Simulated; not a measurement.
# ZnC4: from a guess to a relaxed structure, part 2 of 3

Where does this trial cell of ZnC4 go when cell and atoms are let free?

DFT PBE, scalar-relativistic, plane waves, PAW. Earlier steps stand in the parts before.

### Step 4. A loose first relaxation

The input, input.yaml:

```yaml
crystal:
  lattice:
    - [-2.87451122, 2.87451122, 1.78438475]
    - [2.87451122, -2.87451122, 1.78438475]
    - [2.87451122, 2.87451122, -1.78438475]
  atoms:
    - { symbol: Zn, position: [0.0, 0.0, 0.0] }
    - { symbol: C, position: [0.19972314, 0.39996032, 0.59968346] }
    - { symbol: C, position: [0.80027686, 0.60003968, 0.40031654] }
    - { symbol: C, position: [0.39996032, 0.80027686, 0.20023718] }
    - { symbol: C, position: [0.60003968, 0.19972314, 0.79976282] }
basis:
  ecutwfc: 420
kpoints:
  mp_grid: { grid: [6, 6, 6] }
hamiltonian:
  xc: pbe
scf:
  occupations: { method: gaussian, width: 0.1 }
  lower_state_search: "off"
output:
  forces: true
  stress: true
  eigenvalues: true
relax:
  adjacent_minimum: "off"
  f_tol: 0.04
  max_steps: 70
  cell: { stress_tol: 0.4 }
```

On the command line:

```console
$ dft run input.yaml --threads 1 --pin off --max-ram 2560MiB --backend cpu --events-out ev --progress --plain --runs-dir out
```

Log:

```text
Warning: RAYON_NUM_THREADS=1 ignored (pool sized by the plan → 1); use --threads N
Engine: dft, x86_64-unknown-linux-gnu
Pseudopotentials: kind: paw
Pseudopotential: Zn, paw, valence charge 12, recommended cutoff 420 eV (normal), Zn.paw
Pseudopotential: C, paw, valence charge 4, recommended cutoff 420 eV (normal), C.paw
Functional definition: PBE
  parameter kappa = 0.804
  parameter beta = 0.06672455060314922
  exchange = pbe_x(kappa = kappa, mu = beta*pi^2/3)
  correlation = pbe_c(beta = beta)
Crystal: 5 atoms, lattice volume = 58.976 Å³
Basis set: ecut = 420 eV, 1173 PW (Γ), exchange–correlation on 60×60×60 points (8 copies of the dense FFT grid, shifted against one another)
Bands: 19, of which v1, the nominal top of the filled ones, is band 14 counted from 1 (13 counted from 0)
Symmetry: 8 space group operations
Space group: I4/m (ITA 87), of the structure as read, at distance tolerance 3.9e-5 Å
k-points: 36 of 216
Non-local potential: Zn, projectors of the file, l = 0: 2, l = 1: 2, l = 2: 3, l = 3: 1
Non-local potential: C, projectors of the file, l = 0: 2, l = 1: 2, l = 2: 1
PAW form: soft (Blöchl's): semilocal exchange-correlation on the pseudo side does not see the compensation charge
PAW one-centre angular grid: Zn, 590 points (default); XC on 64 Gauss nodes
PAW one-centre angular grid: C, 110 points (default); XC on 64 Gauss nodes
Initial density: superposition of atomic densities (neutral atoms: chi_scale 0, normalization atom), corrected by the library's trained network
Initial wavefunctions: pseudopotential atomic-orbital guess
Functional: x = pbe(κ = 0.804, μ = 0.2195149727645171), c = pbe(β = 0.06672455060314922)
SCF iter   1: F=—  HF=-4303.616706 eV  |F-HF|=—  |Δ(HF+E_count)|=         —  Δρ=1.70e-3  dr2=1.37e-3  ethr=1.77e-3  ⟨swp⟩=4.8  Hψ=2995  notcnv=0
preconditioner: auto → Kerker (q_TF=auto, 2.410 Å⁻¹)  [metal: Δε(μ)=0.034 eV  Ē_g=7.483 eV  σ=0.100 eV  W_gap=0.18  n_scr=16 (ndim 8)  ℏωp=25.6 eV  f_vac=0.000  D(μ)=2.26/eV (n_scr^D=16)]
SCF iter   2: F=—  HF=-4303.617324 eV  |F-HF|=—  |Δ(HF+E_count)|=   6.18e-4  Δρ=1.01e-3  dr2=5.72e-4  ethr=4.90e-6  ⟨swp⟩=1.9  Hψ=1382  notcnv=0
SCF iter   3: F=—  HF=-4303.617432 eV  |F-HF|=—  |Δ(HF+E_count)|=   1.07e-4  Δρ=3.73e-4  dr2=7.16e-5  ethr=2.04e-6  ⟨swp⟩=2.5  Hψ=1208  notcnv=0
SCF iter   4: F=—  HF=-4303.617381 eV  |F-HF|=—  |Δ(HF+E_count)|=   5.07e-5  Δρ=1.57e-4  dr2=6.81e-6  ethr=2.56e-7  ⟨swp⟩=2.1  Hψ=1068  notcnv=0
SCF iter   5: F=—  HF=-4303.617384 eV  |F-HF|=—  |Δ(HF+E_count)|=   2.76e-6  Δρ=3.22e-5  dr2=9.16e-7  ethr=2.43e-8  ⟨swp⟩=2.9  Hψ=1269  notcnv=0
SCF iter   6: F=-4303.617384 eV  HF=-4303.617384 eV  |F-HF|=1.28e-8  |Δ(HF+E_count)|=   1.63e-8  Δρ=7.44e-6  dr2=5.13e-8  ethr=3.57e-10  ⟨swp⟩=3.0  Hψ=2698  notcnv=0
SCF 1 converged in 6 iterations: F = -4303.617384 eV  dr2 = 5.13e-8
relax step   1: F+E_penalty+E_count = -4303.61738367 eV  Δ(F+E_penalty+E_count) = +0.000e0 eV  max|allowed force component| = 2.882e-1 eV/Å  Δτ_max = 0.0000 Å  P = -24.024 GPa  Ω = 58.976 Å³  (6 SCF iters, dr2 threshold 1.00e-7 eV, accepted)
Crystal: 5 atoms, lattice volume = 50.907 Å³
Basis set: ecut = 420 eV, 989 PW (Γ), exchange–correlation on 60×60×60 points (8 copies of the dense FFT grid, shifted against one another)
Initial density: handed on by an earlier stage of this run
Initial wavefunctions: those handed on with the density
iter 1 solved again at ethr=1.28e-4 eV; its pass at ethr=3.10e-3 eV (dr2=3.59e-2 eV) is discarded
SCF iter   1: F=—  HF=-4304.767874 eV  |F-HF|=—  |Δ(HF+E_count)|=         —  Δρ=9.57e-3  dr2=3.59e-2  ethr=1.28e-4  ⟨swp⟩=1.0  Hψ=4519  notcnv=0
preconditioner: auto → Kerker (q_TF=auto, 2.470 Å⁻¹)  [metal: Δε(μ)=0.060 eV  Ē_g=8.079 eV  σ=0.100 eV  W_gap=0.33  n_scr=16 (ndim 8)  ℏωp=27.5 eV  f_vac=0.000  D(μ)=1.59/eV (n_scr^D=16)]
SCF iter   2: F=—  HF=-4304.760687 eV  |F-HF|=—  |Δ(HF+E_count)|=   7.19e-3  Δρ=4.68e-3  dr2=9.35e-3  ethr=1.28e-4  ⟨swp⟩=1.0  Hψ=684  notcnv=0
SCF iter   3: F=—  HF=-4304.758264 eV  |F-HF|=—  |Δ(HF+E_count)|=   2.42e-3  Δρ=6.38e-4  dr2=1.40e-4  ethr=3.34e-5  ⟨swp⟩=2.2  Hψ=1081  notcnv=0
SCF iter   4: F=—  HF=-4304.758322 eV  |F-HF|=—  |Δ(HF+E_count)|=   5.83e-5  Δρ=4.46e-4  dr2=5.57e-5  ethr=5.00e-7  ⟨swp⟩=2.1  Hψ=1116  notcnv=0
SCF iter   5: F=—  HF=-4304.758286 eV  |F-HF|=—  |Δ(HF+E_count)|=   3.62e-5  Δρ=8.74e-5  dr2=2.81e-6  ethr=1.99e-7  ⟨swp⟩=2.0  Hψ=1061  notcnv=0
SCF iter   6: F=-4304.758287 eV  HF=-4304.758287 eV  |F-HF|=1.17e-7  |Δ(HF+E_count)|=   1.01e-6  Δρ=1.89e-5  dr2=2.46e-7  ethr=1.79e-9  ⟨swp⟩=5.1  Hψ=3034  notcnv=0
SCF 2 converged in 6 iterations: F = -4304.758287 eV  dr2 = 2.46e-7
relax step   2: F+E_penalty+E_count = -4304.75828708 eV  Δ(F+E_penalty+E_count) = -1.141e0 eV  max|allowed force component| = 7.052e-1 eV/Å  Δτ_max = 0.0324 Å  P = -16.855 GPa  Ω = 50.907 Å³  energy of the carried Pulay correction = +1.550e-2 eV  (6 SCF iters, dr2 threshold 5.00e-7 eV, accepted)
Crystal: 5 atoms, lattice volume = 45.028 Å³
Basis set: ecut = 420 eV, 885 PW (Γ), exchange–correlation on 60×60×60 points (8 copies of the dense FFT grid, shifted against one another)
iter 1 solved again at ethr=5.17e-4 eV; its pass at ethr=3.10e-3 eV (dr2=1.45e-1 eV) is discarded
SCF iter   1: F=—  HF=-4305.803350 eV  |F-HF|=—  |Δ(HF+E_count)|=         —  Δρ=2.28e-2  dr2=1.44e-1  ethr=5.17e-4  ⟨swp⟩=1.0  Hψ=5073  notcnv=0
preconditioner: auto → Kerker (q_TF=auto, 2.521 Å⁻¹)  [metal: Δε(μ)=0.023 eV  Ē_g=8.797 eV  σ=0.100 eV  W_gap=0.13  n_scr=16 (ndim 8)  ℏωp=29.3 eV  f_vac=0.000  D(μ)=1.83/eV (n_scr^D=16)]
SCF iter   2: F=—  HF=-4305.773833 eV  |F-HF|=—  |Δ(HF+E_count)|=   2.95e-2  Δρ=1.13e-2  dr2=3.66e-2  ethr=5.16e-4  ⟨swp⟩=1.0  Hψ=690  notcnv=0
SCF iter   3: F=—  HF=-4305.764420 eV  |F-HF|=—  |Δ(HF+E_count)|=   9.41e-3  Δρ=1.05e-3  dr2=3.88e-4  ethr=1.31e-4  ⟨swp⟩=2.2  Hψ=1208  notcnv=0
SCF iter   4: F=—  HF=-4305.764560 eV  |F-HF|=—  |Δ(HF+E_count)|=   1.40e-4  Δρ=5.59e-4  dr2=7.26e-5  ethr=1.39e-6  ⟨swp⟩=2.1  Hψ=1140  notcnv=0
SCF iter   5: F=—  HF=-4305.764521 eV  |F-HF|=—  |Δ(HF+E_count)|=   3.86e-5  Δρ=1.31e-4  dr2=7.02e-6  ethr=2.59e-7  ⟨swp⟩=2.1  Hψ=1087  notcnv=0
SCF iter   6: F=-4305.764521 eV  HF=-4305.764521 eV  |F-HF|=2.70e-8  |Δ(HF+E_count)|=   2.45e-7  Δρ=3.33e-5  dr2=4.70e-7  ethr=1.79e-9  ⟨swp⟩=4.7  Hψ=3889  notcnv=0
SCF 3 converged in 6 iterations: F = -4305.764521 eV  dr2 = 4.70e-7
relax step   3: F+E_penalty+E_count = -4305.76452070 eV  Δ(F+E_penalty+E_count) = -1.006e0 eV  max|allowed force component| = 2.072e0 eV/Å  Δτ_max = 0.0991 Å  P = -6.509 GPa  Ω = 45.028 Å³  energy of the carried Pulay correction = +2.831e-2 eV  (6 SCF iters, dr2 threshold 5.00e-7 eV, accepted)
[... from here on, the SCF cycles and remarks between the steps are left out ...]
relax step   4: F+E_penalty+E_count = -4308.01206724 eV  Δ(F+E_penalty+E_count) = -2.248e0 eV  max|allowed force component| = 3.890e0 eV/Å  Δτ_max = 0.1922 Å  P = +3.996 GPa  Ω = 41.106 Å³  energy of the carried Pulay correction = +3.769e-2 eV  (7 SCF iters, dr2 threshold 5.00e-7 eV, accepted)
relax step   5: F+E_penalty+E_count = -4309.40805103 eV  Δ(F+E_penalty+E_count) = -1.396e0 eV  max|allowed force component| = 2.411e0 eV/Å  Δτ_max = 0.1949 Å  P = +30.700 GPa  Ω = 39.846 Å³  energy of the carried Pulay correction = +4.086e-2 eV  (7 SCF iters, dr2 threshold 5.00e-7 eV, accepted)
relax step   6: F+E_penalty+E_count = -4310.04486636 eV  Δ(F+E_penalty+E_count) = -6.368e-1 eV  max|allowed force component| = 1.494e0 eV/Å  Δτ_max = 0.0601 Å  P = -5.164 GPa  Ω = 46.103 Å³  energy of the carried Pulay correction = +2.586e-2 eV  (6 SCF iters, dr2 threshold 5.00e-7 eV, accepted)
relax step   7: F+E_penalty+E_count = -4310.30526674 eV  Δ(F+E_penalty+E_count) = -2.604e-1 eV  max|allowed force component| = 7.901e-1 eV/Å  Δτ_max = 0.0920 Å  P = -2.462 GPa  Ω = 46.684 Å³  energy of the carried Pulay correction = +2.455e-2 eV  (7 SCF iters, dr2 threshold 5.00e-7 eV, accepted)
relax step   8: F+E_penalty+E_count = -4310.44643943 eV  Δ(F+E_penalty+E_count) = -1.412e-1 eV  max|allowed force component| = 4.862e-1 eV/Å  Δτ_max = 0.0977 Å  P = -2.895 GPa  Ω = 48.511 Å³  energy of the carried Pulay correction = +2.055e-2 eV  (7 SCF iters, dr2 threshold 5.00e-7 eV, accepted)
relax step   9: F+E_penalty+E_count = -4310.51438153 eV  Δ(F+E_penalty+E_count) = -6.794e-2 eV  max|allowed force component| = 2.022e-1 eV/Å  Δτ_max = 0.0566 Å  P = -0.283 GPa  Ω = 47.613 Å³  energy of the carried Pulay correction = +2.250e-2 eV  (6 SCF iters, dr2 threshold 5.00e-7 eV, accepted)
relax step  10: F+E_penalty+E_count = -4310.53507634 eV  Δ(F+E_penalty+E_count) = -2.069e-2 eV  max|allowed force component| = 5.821e-2 eV/Å  Δτ_max = 0.0561 Å  P = +0.429 GPa  Ω = 47.977 Å³  energy of the carried Pulay correction = +2.170e-2 eV  (7 SCF iters, dr2 threshold 5.00e-7 eV, accepted)
relax step  11: F+E_penalty+E_count = -4310.45610225 eV  Δ(F+E_penalty+E_count) = +7.897e-2 eV  max|allowed force component| = 1.497e0 eV/Å  Δτ_max = 0.1973 Å  P = -4.198 GPa  Ω = 50.316 Å³  energy of the carried Pulay correction = +1.672e-2 eV  (8 SCF iters, dr2 threshold 5.00e-7 eV, rejected (line search))
relax step  12: F+E_penalty+E_count = -4310.54968059 eV  Δ(F+E_penalty+E_count) = -1.460e-2 eV  max|allowed force component| = 9.399e-2 eV/Å  Δτ_max = 0.0549 Å  P = +0.750 GPa  Ω = 48.745 Å³  energy of the carried Pulay correction = +2.004e-2 eV  (10 SCF iters, accepted)
relax step  13: F+E_penalty+E_count = -4310.56468198 eV  Δ(F+E_penalty+E_count) = -1.500e-2 eV  max|allowed force component| = 1.114e-1 eV/Å  Δτ_max = 0.1000 Å  P = -0.540 GPa  Ω = 50.191 Å³  energy of the carried Pulay correction = +1.698e-2 eV  (7 SCF iters, dr2 threshold 5.00e-7 eV, accepted)
relax step  14: F+E_penalty+E_count = -4310.56199842 eV  Δ(F+E_penalty+E_count) = +2.684e-3 eV  max|allowed force component| = 1.214e0 eV/Å  Δτ_max = 0.1479 Å  P = -3.788 GPa  Ω = 52.190 Å³  energy of the carried Pulay correction = +1.288e-2 eV  (8 SCF iters, dr2 threshold 5.00e-7 eV, accepted)
relax step  15: F+E_penalty+E_count = -4310.66104751 eV  Δ(F+E_penalty+E_count) = -9.905e-2 eV  max|allowed force component| = 9.016e-1 eV/Å  Δτ_max = 0.0568 Å  P = +1.957 GPa  Ω = 51.250 Å³  energy of the carried Pulay correction = +1.479e-2 eV  (7 SCF iters, dr2 threshold 5.00e-7 eV, accepted)
relax step  16: F+E_penalty+E_count = -4311.14222949 eV  Δ(F+E_penalty+E_count) = -4.812e-1 eV  max|allowed force component| = 2.297e0 eV/Å  Δτ_max = 0.0733 Å  P = +16.285 GPa  Ω = 51.263 Å³  energy of the carried Pulay correction = +1.476e-2 eV  (8 SCF iters, dr2 threshold 5.00e-7 eV, accepted)
relax step  17: F+E_penalty+E_count = -4311.62104347 eV  Δ(F+E_penalty+E_count) = -4.788e-1 eV  max|allowed force component| = 3.762e-1 eV/Å  Δτ_max = 0.0499 Å  P = +9.682 GPa  Ω = 52.976 Å³  energy of the carried Pulay correction = +1.131e-2 eV  (7 SCF iters, dr2 threshold 5.00e-7 eV, accepted)
relax step  18: F+E_penalty+E_count = -4312.12744690 eV  Δ(F+E_penalty+E_count) = -5.064e-1 eV  max|allowed force component| = 5.792e-1 eV/Å  Δτ_max = 0.0088 Å  P = +10.974 GPa  Ω = 54.584 Å³  energy of the carried Pulay correction = +8.160e-3 eV  (7 SCF iters, dr2 threshold 5.00e-7 eV, accepted)
relax step  19: F+E_penalty+E_count = -4312.53191734 eV  Δ(F+E_penalty+E_count) = -4.045e-1 eV  max|allowed force component| = 1.272e0 eV/Å  Δτ_max = 0.0104 Å  P = +11.057 GPa  Ω = 56.237 Å³  energy of the carried Pulay correction = +5.016e-3 eV  (6 SCF iters, dr2 threshold 5.00e-7 eV, accepted)
relax step  20: F+E_penalty+E_count = -4313.09652158 eV  Δ(F+E_penalty+E_count) = -5.646e-1 eV  max|allowed force component| = 3.003e-1 eV/Å  Δτ_max = 0.1621 Å  P = +6.495 GPa  Ω = 60.117 Å³  energy of the carried Pulay correction = -2.021e-3 eV  (7 SCF iters, dr2 threshold 5.00e-7 eV, accepted)
relax step  21: F+E_penalty+E_count = -4313.29266950 eV  Δ(F+E_penalty+E_count) = -1.961e-1 eV  max|allowed force component| = 7.692e-1 eV/Å  Δτ_max = 0.0736 Å  P = +0.912 GPa  Ω = 62.987 Å³  energy of the carried Pulay correction = -6.939e-3 eV  (6 SCF iters, dr2 threshold 5.00e-7 eV, accepted)
relax step  22: F+E_penalty+E_count = -4313.32682712 eV  Δ(F+E_penalty+E_count) = -3.416e-2 eV  max|allowed force component| = 1.114e-1 eV/Å  Δτ_max = 0.0152 Å  P = +0.080 GPa  Ω = 64.786 Å³  energy of the carried Pulay correction = -9.904e-3 eV  (6 SCF iters, dr2 threshold 5.00e-7 eV, accepted)
relax step  23: F+E_penalty+E_count = -4313.32764871 eV  Δ(F+E_penalty+E_count) = -8.216e-4 eV  max|allowed force component| = 1.268e-2 eV/Å  Δτ_max = 0.0023 Å  P = -0.008 GPa  Ω = 64.798 Å³  energy of the carried Pulay correction = -9.925e-3 eV  (5 SCF iters, dr2 threshold 5.00e-7 eV, accepted)
relax step  24: F+E_penalty+E_count = -4313.41582996 eV  Δ(F+E_penalty+E_count) = -8.818e-2 eV  max|allowed force component| = 6.984e-3 eV/Å  Δτ_max = 0.0000 Å  P = +1.424 GPa  Ω = 64.798 Å³  stress off target by 3.51e0 GPa  SCF on the basis re-selected at this cell (its energy is not comparable with the rows above)  (7 SCF iters)
relax step  25: F+E_penalty+E_count = -4313.43041626 eV  Δ(F+E_penalty+E_count) = -1.459e-2 eV  max|allowed force component| = 5.858e-3 eV/Å  Δτ_max = 0.0003 Å  P = +0.413 GPa  Ω = 66.169 Å³  energy of the carried Pulay correction = -2.957e-3 eV  (6 SCF iters, dr2 threshold 5.00e-7 eV, accepted)
relax step  26: F+E_penalty+E_count = -4313.42966726 eV  Δ(F+E_penalty+E_count) = +7.490e-4 eV  max|allowed force component| = 8.358e-3 eV/Å  Δτ_max = 0.0008 Å  P = -0.106 GPa  Ω = 66.700 Å³  energy of the carried Pulay correction = -4.297e-3 eV  (4 SCF iters, dr2 threshold 5.00e-7 eV, accepted)
iter 1 solved again at ethr=6.64e-8 eV; its pass at ethr=3.10e-3 eV (dr2=1.86e-5 eV) is discarded
SCF iter   1: F=—  HF=-4313.433014 eV  |F-HF|=—  |Δ(HF+E_count)|=         —  Δρ=2.84e-4  dr2=4.14e-6  ethr=6.64e-8  ⟨swp⟩=3.7  Hψ=5375  notcnv=0
preconditioner: auto → none  [insulator: Δε(μ)=0.173 eV  Ē_g=9.873 eV  σ=0.100 eV  W_gap=0.67  n_scr=16 (ndim 8)  ℏωp=24.1 eV  f_vac=0.065  D(μ)=0.43/eV (n_scr^D=0)  ε∞_Penn≈6.9]
SCF iter   2: F=—  HF=-4313.434011 eV  |F-HF|=—  |Δ(HF+E_count)|=   9.96e-4  Δρ=1.47e-4  dr2=1.65e-6  ethr=1.48e-8  ⟨swp⟩=2.0  Hψ=1179  notcnv=0
SCF iter   3: F=—  HF=-4313.434319 eV  |F-HF|=—  |Δ(HF+E_count)|=   3.09e-4  Δρ=5.71e-5  dr2=8.82e-7  ethr=5.90e-9  ⟨swp⟩=2.0  Hψ=1114  notcnv=0
SCF iter   4: F=—  HF=-4313.434348 eV  |F-HF|=—  |Δ(HF+E_count)|=   2.85e-5  Δρ=1.47e-5  dr2=2.18e-8  ethr=3.15e-9  ⟨swp⟩=2.0  Hψ=1091  notcnv=0
SCF iter   5: F=-4313.434350 eV  HF=-4313.434350 eV  |F-HF|=1.58e-7  |Δ(HF+E_count)|=   2.41e-6  Δρ=3.71e-6  dr2=1.45e-9  ethr=1.14e-11  ⟨swp⟩=3.1  Hψ=2934  notcnv=0
SCF 27 converged in 5 iterations: F = -4313.434350 eV  dr2 = 1.45e-9
relax step  27: F+E_penalty+E_count = -4313.43435027 eV  Δ(F+E_penalty+E_count) = -4.683e-3 eV  max|allowed force component| = 9.925e-3 eV/Å  Δτ_max = 0.0000 Å  P = -0.110 GPa  Ω = 66.700 Å³  stress off target by 1.24e-1 GPa  SCF on the basis re-selected at this cell (its energy is not comparable with the rows above)  (5 SCF iters)
basis re-selected at this cell: Δ(F+E_penalty+E_count) = -4.683e-3 eV, ΔP = -0.004 GPa vs the last step (what re-selecting the basis moved, of the pressure what is left beyond the Pulay correction that the steps carried, after the strain that the cell walked since its last selection, with what the two solves' SCF thresholds leave and, on support functions, any second-order correction that the steps lacked; it is no measure of the basis error at this ecutwfc). This SCF's stress stands 1.24e-1 GPa from its target on what of the cell is left free (relax.cell.stress_tol is 4.00e-1 GPa) and its largest allowed force component is 9.93e-3 eV/Å (relax.f_tol is 4.00e-2 eV/Å): within both
SCF converged after 5 iterations
Free energy (F): -4313.434350 eV
Harris-Foulkes:  -4313.434350 eV  (|F-HF|=1.58e-7)
Internal energy: -4313.432213 eV  (E = F + TS)
E sigma→0 (E₀):  -4313.433282 eV
Entropy (-TS):   -0.002137 eV (-0.427 meV/atom)
Fermi energy:    4.215694 eV
--- Per-component energies (eV) ---
  E_band       = -52.496210
  E_kinetic    = 464.816098
  E_local      = -2521.510649  (includes V_loc(G=0)·N_el)
  E_nonlocal   = 726.702055
  E_hartree    = 987.653096
  E_xc         = -322.080651
  E_vxc        = -279.986578  (∫ρ·V_xc dr)
  E_paw        = -2220.829505  (= ΣΔE_a)
  E_vpaw       = -417.823786  (= ΣTr[D̂ρ^β])
  E_aug_tail   = -0.000319  (compensation charges beyond the density's cutoff)
  E_ewald      = -1428.182338
  E_smearing   = -0.002137  (= −TS)
  E_closure    = 0.000000  (closes the sum)
  Σ components = -4313.434350   (vs F -4313.434350, Δ=0.00e0)
--- Forces (eV/Å), atoms counted from 1 ---
  atom   1  Zn    -0.00000000     0.00000000     0.00000000
  atom   2  C      0.00992501     0.00002423     0.00000000
  atom   3  C     -0.00992501    -0.00002423    -0.00000000
  atom   4  C     -0.00002423     0.00992501    -0.00000000
  atom   5  C      0.00002423    -0.00992501     0.00000000
  max |Σ_I F_I| component: 2.08e-17 eV/Å
--- Stress (GPa, compression-positive) ---
       -0.123874       0.000000       0.000000
       -0.000000      -0.123874      -0.000000
        0.000000      -0.000000      -0.082247
  P = ⅓ Tr σ = -0.1100 GPa (-1.100 kbar)
--- Band table (eV; the first three rows and the last of 36) ---
  k-point 0: bands = ["-11.2770", "-7.7108", "-2.6787", "-2.5708", "-2.0902", "-2.0902", "-2.0085", "-1.2811", "-1.2569", "-1.1170", "-1.1170", "2.2887", "2.2887", "4.9555", "6.0037", "6.7203", "7.6281", "7.6281", "10.7248"]
  k-point 1: bands = ["-11.2199", "-7.7289", "-3.1080", "-2.7657", "-2.1955", "-2.0791", "-2.0480", "-1.6670", "-1.2080", "-0.6797", "-0.3307", "2.2205", "2.3499", "4.6086", "6.4578", "6.5808", "7.4690", "7.9021", "10.1332"]
  k-point 2: bands = ["-11.0991", "-7.7646", "-3.8274", "-3.0205", "-2.3662", "-2.1039", "-2.0566", "-1.7409", "-1.1006", "0.2617", "0.3442", "2.1110", "2.2249", "4.0221", "6.2557", "7.3342", "7.4171", "8.5248", "9.1084"]
  k-point 35: bands = ["-10.8820", "-7.9387", "-2.5697", "-2.5550", "-2.4854", "-2.4854", "-2.0527", "-2.0527", "-1.9174", "-1.8380", "-0.6978", "3.2924", "3.2924", "4.2523", "7.3738", "8.7086", "8.7086", "8.8462", "9.1593"]
--- Relaxed structure (25 steps of the walk, 24 accepted, 2 SCFs on fresh bases) ---
  F+E_penalty+E_count = -4313.43435027 eV   max|allowed force component| = 9.925e-3 eV/Å   (the final SCF, on the basis selected at the relaxed cell)
  cell:  # Å, volume = 66.7000 Å³
    - [-2.735819762606694, 2.735819762606694, 2.2278738108019125]
    - [2.735819762606694, -2.735819762606694, 2.2278738108019125]
    - [2.735819762606694, 2.735819762606694, -2.2278738108019125]
  atoms:
    - { symbol: Zn, position: [-7.996171974132254e-19, 5.289920374396438e-19, -2.706251599735818e-19] }
    - { symbol: C, position: [-1.3214324122839282e-6, 0.3822182086308838, 0.3822168871984714] }
    - { symbol: C, position: [1.0000013214324124, 0.6177817913691159, 0.6177831128015283] }
    - { symbol: C, position: [0.3822182086308842, 1.0000013214324124, 0.38221953006329634] }
    - { symbol: C, position: [0.6177817913691159, -1.3214324123815106e-6, 0.6177804699367038] }
```

Run time: 2 min. Hardware: 1 thread of Intel Xeon at 2.70GHz, shared host; peak memory 0.38 GiB.

Step by step:

| step | energy from step 1 (eV/cell) | largest force component (eV/Å) | pressure (GPa) | volume (Å³) |
| --- | --- | --- | --- | --- |
| 1 | 0.0000 | 0.2882 | -24.02 | 58.98 |
| 2 | -1.1409 | 0.7052 | -16.86 | 50.91 |
| 3 | -2.1471 | 2.0720 | -6.51 | 45.03 |
| 4 | -4.3947 | 3.8897 | 4.00 | 41.11 |
| 5 | -5.7907 | 2.4113 | 30.70 | 39.85 |
| 6 | -6.4275 | 1.4940 | -5.16 | 46.10 |
| 7 | -6.6879 | 0.7901 | -2.46 | 46.68 |
| 8 | -6.8291 | 0.4862 | -2.90 | 48.51 |
| 9 | -6.8970 | 0.2022 | -0.28 | 47.61 |
| 10 | -6.9177 | 0.0582 | 0.43 | 47.98 |
| 11 | -6.8387 | 1.4973 | -4.20 | 50.32 |
| 12 | -6.9323 | 0.0940 | 0.75 | 48.74 |
| 13 | -6.9473 | 0.1114 | -0.54 | 50.19 |
| 14 | -6.9446 | 1.2142 | -3.79 | 52.19 |
| 15 | -7.0437 | 0.9016 | 1.96 | 51.25 |
| 16 | -7.5248 | 2.2972 | 16.29 | 51.26 |
| 17 | -8.0037 | 0.3762 | 9.68 | 52.98 |
| 18 | -8.5101 | 0.5792 | 10.97 | 54.58 |
| 19 | -8.9145 | 1.2716 | 11.06 | 56.24 |
| 20 | -9.4791 | 0.3003 | 6.49 | 60.12 |
| 21 | -9.6753 | 0.7692 | 0.91 | 62.99 |
| 22 | -9.7094 | 0.1114 | 0.08 | 64.79 |
| 23 | -9.7103 | 0.0127 | -0.01 | 64.80 |
| 24 | -9.7984 | 0.0070 | 1.42 | 64.80 |
| 25 | -9.8130 | 0.0059 | 0.41 | 66.17 |
| 26 | -9.8123 | 0.0084 | -0.11 | 66.70 |
| 27 | -9.8170 | 0.0099 | -0.11 | 66.70 |

Step 1 is the start. Steps 24, 27 each repeat the geometry before them on a plane-wave basis chosen anew, so the energy can jump there without any move. Step 11 was tried and not accepted. The walk judges its steps with a correction for the finite basis (Pulay term) that this column leaves out, so accepted steps can climb here and lower ones be refused.

Lengths and angles in the start's conventional setting:

|  | before | after | change |
| --- | --- | --- | --- |
| a (Å) | 5.749 | 5.472 | -4.8 % |
| b (Å) | 5.749 | 5.472 | -4.8 % |
| c (Å) | 3.569 | 4.456 | +24.9 % |
| volume (Å³/atom) | 11.80 | 13.34 | +13.1 % |
| shortest distance (Å) | 2.546 | 1.289 | -49.4 % |
| space group (0.01 Å) | I4/m | I4/mmm | changed |


[end of part 2 of 3]
